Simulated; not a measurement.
**Ionisation of V³⁺: one atom, several choices of relativity**

Aim: the ionisation energy of V³⁺ ([Ar] 3d2) to V⁴⁺ ([Ar] 3d1) for each choice of relativity, and which comes nearest the tabulated value.

The numbers are computed with a radial shooting solver on a logarithmic mesh, Libxc functionals (Kohn-Sham, PBE, spin-unpolarised, spherical densities), except any that are marked as measured or tabulated.

## 1. What is computed

| Property | Result |
| --- | --- |
| element | vanadium (Z = 23) |
| charge | +3 |
| electrons | 20 |
| configuration | [Ar] 3d2 |
| ion | V⁴⁺, [Ar] 3d1 |
| choices | non-relativistic; scalar-relativistic; Dirac, 2j+1 shares; Dirac, low j first; scalar-relativistic, finite nucleus; Dirac, 2j+1 shares, finite nucleus; Dirac, c × 3; Dirac, c × 1.25; Dirac, c × 100 |

## 2. non-relativistic: V³⁺

The run's settings:

```text
Z 23
configuration [Ar] 3d2 4s0 4p0
relativity non-relativistic
functional pbe,pbe
spin unpolarised
nucleus point
```

## 3. non-relativistic: V⁴⁺

The run's settings:

```text
Z 23
configuration [Ar] 3d1
relativity non-relativistic
functional pbe,pbe
spin unpolarised
nucleus point
```

## 4. scalar-relativistic: V³⁺

The run's settings:

```text
Z 23
configuration [Ar] 3d2 4s0 4p0
relativity scalar-relativistic
functional pbe,pbe
spin unpolarised
nucleus point
c 137.035999084
```

## 5. scalar-relativistic: V⁴⁺

The run's settings:

```text
Z 23
configuration [Ar] 3d1
relativity scalar-relativistic
functional pbe,pbe
spin unpolarised
nucleus point
c 137.035999084
```

## 6. Dirac, 2j+1 shares: V³⁺

The run's settings:

```text
Z 23
configuration [Ar] 3d2 4s0 4p0
relativity Dirac
functional pbe,pbe
spin unpolarised
j_filling average
nucleus point
c 137.035999084
```

## 7. Dirac, 2j+1 shares: V⁴⁺

Settings, as their differences from step 6:

```diff
@@ -1,3 +1,3 @@
 Z 23
-configuration [Ar] 3d2 4s0 4p0
+configuration [Ar] 3d1
 relativity Dirac
```

## 8. Dirac, low j first: V³⁺

The run's settings:

```text
Z 23
configuration [Ar] 3d2 4s0 4p0
relativity Dirac
functional pbe,pbe
spin unpolarised
j_filling energy
nucleus point
c 137.035999084
```

## 9. Dirac, low j first: V⁴⁺

Settings, as their differences from step 8:

```diff
@@ -1,3 +1,3 @@
 Z 23
-configuration [Ar] 3d2 4s0 4p0
+configuration [Ar] 3d1
 relativity Dirac
```

## 10. scalar-relativistic, finite nucleus: V³⁺

The run's settings:

```text
Z 23
configuration [Ar] 3d2 4s0 4p0
relativity scalar-relativistic
functional pbe,pbe
spin unpolarised
nucleus finite rms 3.6002 fm
c 137.035999084
```

## 11. scalar-relativistic, finite nucleus: V⁴⁺

Settings, as their differences from step 10:

```diff
@@ -1,3 +1,3 @@
 Z 23
-configuration [Ar] 3d2 4s0 4p0
+configuration [Ar] 3d1
 relativity scalar-relativistic
```

## 12. Dirac, 2j+1 shares, finite nucleus: V³⁺

The run's settings:

```text
Z 23
configuration [Ar] 3d2 4s0 4p0
relativity Dirac
functional pbe,pbe
spin unpolarised
j_filling average
nucleus finite rms 3.6002 fm
c 137.035999084
```

## 13. Dirac, 2j+1 shares, finite nucleus: V⁴⁺

Settings, as their differences from step 12:

```diff
@@ -1,3 +1,3 @@
 Z 23
-configuration [Ar] 3d2 4s0 4p0
+configuration [Ar] 3d1
 relativity Dirac
```

## 14. Dirac, c × 3: V³⁺

The run's settings:

```text
Z 23
configuration [Ar] 3d2 4s0 4p0
relativity Dirac
functional pbe,pbe
spin unpolarised
j_filling average
nucleus point
c 411.108
```

## 15. Dirac, c × 3: V⁴⁺

Settings, as their differences from step 14:

```diff
@@ -1,3 +1,3 @@
 Z 23
-configuration [Ar] 3d2 4s0 4p0
+configuration [Ar] 3d1
 relativity Dirac
```

## 16. Dirac, c × 1.25: V³⁺

The run's settings:

```text
Z 23
configuration [Ar] 3d2 4s0 4p0
relativity Dirac
functional pbe,pbe
spin unpolarised
j_filling average
nucleus point
c 171.295
```

## 17. Dirac, c × 1.25: V⁴⁺

Settings, as their differences from step 16:

```diff
@@ -1,3 +1,3 @@
 Z 23
-configuration [Ar] 3d2 4s0 4p0
+configuration [Ar] 3d1
 relativity Dirac
```

## 18. Dirac, c × 100: V³⁺

The run's settings:

```text
Z 23
configuration [Ar] 3d2 4s0 4p0
relativity Dirac
functional pbe,pbe
spin unpolarised
j_filling average
nucleus point
c 13703.59991
```

## 19. Dirac, c × 100: V⁴⁺

Settings, as their differences from step 18:

```diff
@@ -1,3 +1,3 @@
 Z 23
-configuration [Ar] 3d2 4s0 4p0
+configuration [Ar] 3d1
 relativity Dirac
```

Before running it: what results should come out? Wanted: for each run, relativity; E(V³⁺); Δ-SCF; −ε(HOMO); <r> HOMO; error.

As calculated:

```csv
relativity,E(V³⁺) (hartree),Δ-SCF (eV),−ε(HOMO) (eV),<r> HOMO (bohr),error (eV)
non-relativistic,-941.71164,46.106,37.159,1.175,-0.60
scalar-relativistic,-947.13366,45.873,36.955,1.180,-0.84
"Dirac, 2j+1 shares",-947.14517,45.872,36.921,1.181,-0.84
"Dirac, low j first",-947.14889,45.914,36.989,1.178,-0.79
"scalar-relativistic, finite nucleus",-947.13144,45.873,36.955,1.180,-0.84
"Dirac, 2j+1 shares, finite nucleus",-947.14294,45.872,36.921,1.181,-0.84
"Dirac, c × 3",-942.30801,46.080,37.133,1.176,-0.63
"Dirac, c × 1.25",-945.17176,45.956,37.007,1.179,-0.75
"Dirac, c × 100",-941.71218,46.106,37.159,1.175,-0.60
```

The NIST Atomic Spectra Database lists 46.709 eV (measured). The smallest miss is that of non-relativistic (-0.60 eV), the largest that of Dirac, 2j+1 shares (-0.84 eV). A non-relativistic run comes nearest only by cancelling errors. Runs with a scaled speed of light are not ranked. The ionisation energies span 0.23 eV, the total energies of V³⁺ 148 eV (scaled speeds of light included): most of the change in the total cancels in the difference. From the non-relativistic level to Dirac, 2j+1 shares, finite nucleus the 1s level goes from -5360.3 to -5398.3 eV and the ionisation energy moves by -0.23 eV. Levels marked c × scale the speed of light and are no model of nature. Spin polarisation and multiplet splitting of open shells are left out at every level.

**Sources of the measured values.**

NIST Atomic Spectra Database reports: ionisation energy of V³⁺ 46.709 ± 0.005 eV.

Timing: 18 timed runs behind this needed 0.06 to 0.09 s of wall time each (median 0.08 s), on one thread (processor not recorded).
